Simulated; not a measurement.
# ZrOs: one atom moved over a plane

The task, for ZrOs: map the energy of atom 2 (Os) over a plane.

Method: DFT PBEsol, scalar-relativistic, plane waves, PAW.

## 1. The starting structure

Symmetry: Pm-3m, No. 221, cubic system. The conventional cell has a = 3.263 Å, b = 3.263 Å, c = 3.263 Å, α = 90.00°, β = 90.00°, γ = 90.00°. Zr (site symmetry m-3m) has 8 Os at 2.83 Å in its first shell of neighbours. Around Os (site symmetry m-3m) lie 8 Zr at 2.83 Å.

Coordinates:

```
CELL_PARAMETERS angstrom
3.26300 0.00000 0.00000
0.00000 3.26300 0.00000
0.00000 0.00000 3.26300
ATOMIC_POSITIONS crystal
Zr 0.50000 0.50000 0.50000
Os 0.00000 0.00000 0.00000
```

No relaxation comes first: the listed cell is the starting point.

## 2. Zero of energy

Reference values: F = -15380.7446 eV; pressure -3.21 GPa; largest force 0.000 eV/Å; gap on the mesh none (metal). It was computed beforehand with the settings of the runs below.

## 3. The scan: one atom moved over a plane

Atom 2 (Os) is moved by p along (1.000, 0.000, 0.000) and q along (0.000, 0.000, 1.000) (Å), all else fixed; its images in the other cells move with it. Points alike by symmetry are run once.

## 4. At p = -0.300, q = -0.300

Contents of input.yaml:

```yaml
crystal:
  lattice:
    - [3.263, 0.0, 0.0]
    - [0.0, 3.263, 0.0]
    - [0.0, 0.0, 3.263]
  atoms:
    - { symbol: Zr, position: [0.5, 0.5, 0.5] }
    - { symbol: Os, position: [-0.0919399326, 0.0, -0.0919399326] }
basis:
  ecutwfc: 420
kpoints:
  mp_grid: { grid: [14, 14, 14] }
hamiltonian:
  xc: pbesol
scf:
  occupations: { method: gaussian, width: 0.15 }
output:
  forces: true
  stress: true
  eigenvalues: true
```

On the command line:

```console
dft run input.yaml --threads 1 --pin off --max-ram 2560MiB --backend cpu --events-out ev --progress --plain --runs-dir out
```

What it wrote, shortened:

```text
Warning: RAYON_NUM_THREADS=1 ignored (pool sized by the plan → 1); use --threads N
[...]
Pseudopotentials: kind: paw
Pseudopotential: Zr, paw, valence charge 12, recommended cutoff 420 eV (normal), Zr.paw
Pseudopotential: Os, paw, valence charge 16, recommended cutoff 420 eV (normal), Os.paw
Functional definition: PBEsol
[...]
Crystal: 2 atoms, lattice volume = 34.742 Å³
Basis set: ecut = 420 eV, 691 PW (Γ), exchange–correlation on 48×48×48 points (8 copies of the dense FFT grid, shifted against one another)
Bands: 18, of which v1, the nominal top of the filled ones, is band 14 counted from 1 (13 counted from 0)
Symmetry: 4 space group operations
Space group: Amm2 (ITA 38), of the structure as read, at distance tolerance 3.3e-5 Å
k-points: 456 of 2744 (time reversal used)
[...]
SCF iter   1: F=—  HF=-15380.047648 eV  |F-HF|=—  |Δ(HF+E_count)|=         —  Δρ=5.00e-3  dr2=5.53e-3  ethr=1.77e-3  ⟨swp⟩=4.0  Hψ=33197  notcnv=0
[...]
SCF iter   6: F=-15380.046846 eV  HF=-15380.046846 eV  |F-HF|=3.60e-8  |Δ(HF+E_count)|=   1.96e-7  Δρ=1.09e-5  dr2=5.29e-8  ethr=3.57e-10  ⟨swp⟩=3.0  Hψ=31808  notcnv=0
[...]
SCF converged after 6 iterations
Free energy (F): -15380.046846 eV
[...]
E sigma→0 (E₀):  -15380.044001 eV
Entropy (-TS):   -0.005690 eV (-2.845 meV/atom)
Fermi energy:    19.856013 eV
[...]
--- Forces (eV/Å), atoms counted from 1 ---
  atom   1  Zr    -2.49723432     0.00000000    -2.49723432
  atom   2  Os     2.49737654     0.00000000     2.49737654
[...]
--- Stress (GPa, compression-positive) ---
        7.555482       0.000000       7.006356
        0.000000      13.793719       0.000000
        7.006356       0.000000       7.555482
  P = ⅓ Tr σ = 9.6349 GPa (96.349 kbar)
--- Band table (eV; the first three rows and the last of 456) ---
  k-point 0: bands = ["-66.1475", "-28.8236", "-25.6024", "-25.5948", "-25.5431", "-6.7656", "-6.7303", "-6.7239", "11.8288", "14.2883", "14.7216", "17.5899", "18.3880", "18.3917", "20.7499", "21.8880", "23.9450", "24.1620"]
[...]
```

It took 26 s on 1 thread of Arm Neoverse V1, shared host; peak memory 0.56 GiB.

## 5. At p = -0.300, q = 0.000

input.yaml: that of step 4 with these lines changed.

```diff
@@ -7,3 +7,3 @@
     - { symbol: Zr, position: [0.5, 0.5, 0.5] }
-    - { symbol: Os, position: [-0.0919399326, 0.0, -0.0919399326] }
+    - { symbol: Os, position: [-0.0919399326, 0.0, 0.0] }
 basis:
```

On the command line:

```console
dft run input.yaml --threads 1 --pin off --max-ram 2560MiB --backend cpu --events-out ev --progress --plain --runs-dir out
```

What it wrote, shortened:

```text
Warning: RAYON_NUM_THREADS=1 ignored (pool sized by the plan → 1); use --threads N
[...]
Pseudopotentials: kind: paw
Pseudopotential: Zr, paw, valence charge 12, recommended cutoff 420 eV (normal), Zr.paw
Pseudopotential: Os, paw, valence charge 16, recommended cutoff 420 eV (normal), Os.paw
Functional definition: PBEsol
[...]
Crystal: 2 atoms, lattice volume = 34.742 Å³
Basis set: ecut = 420 eV, 691 PW (Γ), exchange–correlation on 48×48×48 points (8 copies of the dense FFT grid, shifted against one another)
Bands: 18, of which v1, the nominal top of the filled ones, is band 14 counted from 1 (13 counted from 0)
Symmetry: 8 space group operations
Space group: P4mm (ITA 99), of the structure as read, at distance tolerance 3.3e-5 Å
k-points: 288 of 2744 (time reversal used)
[...]
SCF iter   1: F=—  HF=-15380.418310 eV  |F-HF|=—  |Δ(HF+E_count)|=         —  Δρ=4.41e-3  dr2=4.36e-3  ethr=1.77e-3  ⟨swp⟩=4.0  Hψ=20806  notcnv=0
[...]
SCF iter   6: F=-15380.417819 eV  HF=-15380.417819 eV  |F-HF|=5.93e-8  |Δ(HF+E_count)|=   2.46e-7  Δρ=1.23e-5  dr2=7.92e-8  ethr=3.57e-10  ⟨swp⟩=3.0  Hψ=19867  notcnv=0
[...]
SCF converged after 6 iterations
Free energy (F): -15380.417819 eV
[...]
E sigma→0 (E₀):  -15380.414307 eV
Entropy (-TS):   -0.007024 eV (-3.512 meV/atom)
Fermi energy:    19.863587 eV
[...]
--- Forces (eV/Å), atoms counted from 1 ---
  atom   1  Zr    -2.10784247    -0.00000000     0.00000000
  atom   2  Os     2.10810072     0.00000000     0.00000000
[...]
--- Stress (GPa, compression-positive) ---
        0.211338       0.000000       0.000000
        0.000000       4.121839       0.000000
        0.000000       0.000000       4.121839
  P = ⅓ Tr σ = 2.8183 GPa (28.183 kbar)
--- Band table (eV; the first three rows and the last of 288) ---
  k-point 0: bands = ["-66.1788", "-28.8712", "-25.6026", "-25.6026", "-25.5689", "-6.7999", "-6.7638", "-6.7638", "11.7760", "14.2946", "14.7328", "17.7929", "18.3089", "18.3089", "20.9893", "22.1377", "24.4106", "24.4106"]
[...]
```

Wall time 18 s (1 thread of Arm Neoverse V1, shared host); peak memory 0.46 GiB.

## 6. At p = -0.300, q = -0.150

input.yaml: that of step 5 with these lines changed.

```diff
@@ -7,3 +7,3 @@
     - { symbol: Zr, position: [0.5, 0.5, 0.5] }
-    - { symbol: Os, position: [-0.0919399326, 0.0, 0.0] }
+    - { symbol: Os, position: [-0.0919399326, 0.0, -0.0459699663] }
 basis:
```

On the command line:

```console
dft run input.yaml --threads 1 --pin off --max-ram 2560MiB --backend cpu --events-out ev --progress --plain --runs-dir out
```

What it wrote, shortened:

```text
[...]
SCF converged after 7 iterations
Free energy (F): -15380.325595 eV
[...]
E sigma→0 (E₀):  -15380.322066 eV
Entropy (-TS):   -0.007059 eV (-3.529 meV/atom)
Fermi energy:    19.882458 eV
[...]
--- Forces (eV/Å), atoms counted from 1 ---
  atom   1  Zr    -2.17638581     0.00000000    -1.23245128
  atom   2  Os     2.17642630     0.00000000     1.23246495
[...]
--- Stress (GPa, compression-positive) ---
        1.962827       0.000000       3.378661
        0.000000       6.501721       0.000000
        3.378661       0.000000       5.373461
  P = ⅓ Tr σ = 4.6127 GPa (46.127 kbar)
--- Band table (eV; the first three rows and the last of 800) ---
  k-point 0: bands = ["-66.1716", "-28.8581", "-25.6044", "-25.6008", "-25.5622", "-6.7899", "-6.7560", "-6.7523", "11.7896", "14.3128", "14.7075", "17.7490", "18.3209", "18.3287", "20.9793", "21.9999", "24.2821", "24.3458"]
[...]
```

Wall time 65 s (1 thread of Arm Neoverse V1, shared host); peak memory 0.76 GiB.

## 7. At p = -0.150, q = 0.000

input.yaml: that of step 6 with these lines changed.

```diff
@@ -7,3 +7,3 @@
     - { symbol: Zr, position: [0.5, 0.5, 0.5] }
-    - { symbol: Os, position: [-0.0919399326, 0.0, -0.0459699663] }
+    - { symbol: Os, position: [-0.0459699663, 0.0, 0.0] }
 basis:
@@ -20 +20,5 @@
   eigenvalues: true
+  write_density: true
+  write_potential: true
+  elf: true
+  volumetric_format: npy
```

On the command line:

```console
dft run input.yaml --threads 1 --pin off --max-ram 2560MiB --backend cpu --events-out ev --progress --plain --runs-dir out
```

What it wrote, shortened:

```text
Warning: RAYON_NUM_THREADS=1 ignored (pool sized by the plan → 1); use --threads N
[...]
Pseudopotentials: kind: paw
Pseudopotential: Zr, paw, valence charge 12, recommended cutoff 420 eV (normal), Zr.paw
Pseudopotential: Os, paw, valence charge 16, recommended cutoff 420 eV (normal), Os.paw
Functional definition: PBEsol
[...]
Crystal: 2 atoms, lattice volume = 34.742 Å³
Basis set: ecut = 420 eV, 691 PW (Γ), exchange–correlation on 48×48×48 points (8 copies of the dense FFT grid, shifted against one another)
Bands: 18, of which v1, the nominal top of the filled ones, is band 14 counted from 1 (13 counted from 0)
Symmetry: 8 space group operations
Space group: P4mm (ITA 99), of the structure as read, at distance tolerance 3.3e-5 Å
k-points: 288 of 2744 (time reversal used)
[...]
SCF iter   1: F=—  HF=-15380.662316 eV  |F-HF|=—  |Δ(HF+E_count)|=         —  Δρ=3.46e-3  dr2=1.91e-3  ethr=1.77e-3  ⟨swp⟩=4.0  Hψ=20729  notcnv=0
[...]
SCF iter   6: F=-15380.662756 eV  HF=-15380.662756 eV  |F-HF|=3.82e-11  |Δ(HF+E_count)|=   6.01e-9  Δρ=4.04e-6  dr2=2.71e-9  ethr=1.80e-10  ⟨swp⟩=5.0  Hψ=28730  notcnv=0
[...]
SCF converged after 6 iterations
Free energy (F): -15380.662756 eV
[...]
E sigma→0 (E₀):  -15380.661094 eV
Entropy (-TS):   -0.003324 eV (-1.662 meV/atom)
Fermi energy:    19.731745 eV
[...]
--- Forces (eV/Å), atoms counted from 1 ---
  atom   1  Zr    -1.09950136     0.00000000     0.00000000
  atom   2  Os     1.09952500     0.00000000     0.00000000
[...]
--- Stress (GPa, compression-positive) ---
       -2.203913       0.000000       0.000000
        0.000000      -1.462278       0.000000
        0.000000       0.000000      -1.462278
  P = ⅓ Tr σ = -1.7095 GPa (-17.095 kbar)
--- Band table (eV; the first three rows and the last of 288) ---
  k-point 0: bands = ["-66.1882", "-28.8971", "-25.5903", "-25.5903", "-25.5818", "-6.7956", "-6.7865", "-6.7865", "11.7369", "14.4596", "14.5700", "18.0503", "18.1811", "18.1811", "21.6109", "21.9274", "24.7940", "24.7940"]
[...]
```

It took 24 s on 1 thread of Arm Neoverse V1, shared host; peak memory 0.45 GiB.

Density in a lattice plane of the grid's cell (edges 3.26 and 3.26 Å, at 0.000 of the third edge), which holds Os.

Ten even steps from '0' (0.16 e/Å³) to '9' (7.92 e/Å³):
```
997531000000000001368999
986421000000000001346889
654311000000000001234667
432110000000000000122344
111000000000000000001111
000000000000000000000000
000000000000000000000000
000000000000000000000000
000000000000000000000000
000000000000000000000000
000000000000000000000000
000000000000000000000000
000000000000000000000000
000000000000000000000000
111000000000000000001111
432110000000000000122344
654311000000000001234667
986421000000000001346889
997531000000000001368999
998631000000000011468999
```
Columns run along the first of these edges and rows up along the second, over one cell in 24 and 20 even steps from the bottom left corner. Atoms in the plane (fractional): Os at (0.95, 0.00).

ELF in the same plane.

Ten even steps from ' ' (0.18) to '@' (0.68):
```
++%%@@@@**--..  ..--++++==--..  ..--##%%@@##++==
%%@@@@@@**--..  ::--++++++--::....--**@@@@@@%%##
@@@@@@%%++--....::==++++++==--::::--**%%@@@@%%%%
####**++==::::::--==++++++====------==++**######
--------::::----======++++++====----------------
    ....::--------------============--::....    
    ..::----------::::::::--==========--::..    
::::----====----::........::--====++++==----::::
============--::....      ..::--==++++++++++====
++++++++++==--::..        ..::--==++++****++++++
============--::....      ..::--==++++++++++====
::::----====----::........::--====++++==----::::
    ..::----------::::::::--==========--::..    
    ....::--------------============--::....    
--------::::----======++++++====----------------
####**++==::::::--==++++++====------==++**######
@@@@@@%%++--....::==++++++==--::::--**%%@@@@%%%%
%%@@@@@@**--..  ::--++++++--::....--**@@@@@@%%##
++%%@@@@**--..  ..--++++==--..  ..--##%%@@##++==
--**%%%%**--    ..--==++==::    ..--**%%%%**--..
```
Columns run along the first of these edges and rows up along the second, over one cell in 24 and 20 even steps from the bottom left corner. Atoms in the plane (fractional): Os at (0.95, 0.00).

Both are smooth fields of the valence electrons: close to the nuclei they are not physical.

The highest ELF values outside the cores: 0.49 on the Os–Os line, 1.6 Å from Os.

## 8. At p = -0.150, q = -0.150

input.yaml: that of step 7 with these lines changed.

```diff
@@ -7,3 +7,3 @@
     - { symbol: Zr, position: [0.5, 0.5, 0.5] }
-    - { symbol: Os, position: [-0.0459699663, 0.0, 0.0] }
+    - { symbol: Os, position: [-0.0459699663, 0.0, -0.0459699663] }
 basis:
@@ -20,5 +20 @@
   eigenvalues: true
-  write_density: true
-  write_potential: true
-  elf: true
-  volumetric_format: npy
```

On the command line:

```console
dft run input.yaml --threads 1 --pin off --max-ram 2560MiB --backend cpu --events-out ev --progress --plain --runs-dir out
```

What it wrote, shortened:

```text
[...]
SCF converged after 6 iterations
Free energy (F): -15380.577485 eV
[...]
E sigma→0 (E₀):  -15380.575449 eV
Entropy (-TS):   -0.004072 eV (-2.036 meV/atom)
Fermi energy:    19.788010 eV
[...]
--- Forces (eV/Å), atoms counted from 1 ---
  atom   1  Zr    -1.13985932     0.00000000    -1.13985932
  atom   2  Os     1.14002505     0.00000000     1.14002505
[...]
--- Stress (GPa, compression-positive) ---
       -0.353768       0.000000       1.608918
        0.000000       0.367016       0.000000
        1.608918       0.000000      -0.353768
  P = ⅓ Tr σ = -0.1135 GPa (-1.135 kbar)
--- Band table (eV; the first three rows and the last of 456) ---
  k-point 0: bands = ["-66.1874", "-28.8839", "-25.5982", "-25.5959", "-25.5792", "-6.7898", "-6.7774", "-6.7746", "11.7501", "14.4559", "14.5671", "17.9821", "18.2046", "18.2176", "21.5284", "21.8420", "24.6533", "24.6752"]
[...]
```

Wall time 26 s (1 thread of Arm Neoverse V1, shared host); peak memory 0.56 GiB.

## 9. All points together

Energy above the undisturbed cell in eV/cell; points alike by symmetry are filled in, and a dash was not computed:

```
 p \ q  -0.300  -0.150  0.000  0.150  0.300
-0.300   0.698   0.419  0.327  0.419  0.698
-0.150   0.419   0.167  0.082  0.167  0.419
 0.000   0.327   0.082  0.000  0.082  0.327
 0.150   0.419   0.167  0.082  0.167  0.419
 0.300   0.698   0.419  0.327  0.419  0.698
```

Pressure in GPa:

```
 p \ q  -0.300  -0.150  0.000  0.150  0.300
-0.300     9.6     4.6    2.8    4.6    9.6
-0.150     4.6    -0.1   -1.7   -0.1    4.6
 0.000     2.8    -1.7   -3.2   -1.7    2.8
 0.150     4.6    -0.1   -1.7   -0.1    4.6
 0.300     9.6     4.6    2.8    4.6    9.6
```

## 10. What came out

```
                         quantity                                       value
                    highest point  0.698 eV/cell at (p, q) = (-0.300, -0.300)
lowest point away from the origin            0.082 eV/cell at (-0.150, 0.000)
```

In words: No computed point lies below the origin. Read as harmonic, the points at ±0.150 Å give force constants of 7.27 eV/Å² along p and 7.27 eV/Å² along q, so the site is nearly isotropic in this plane. Spin-orbit coupling is left out for Os.
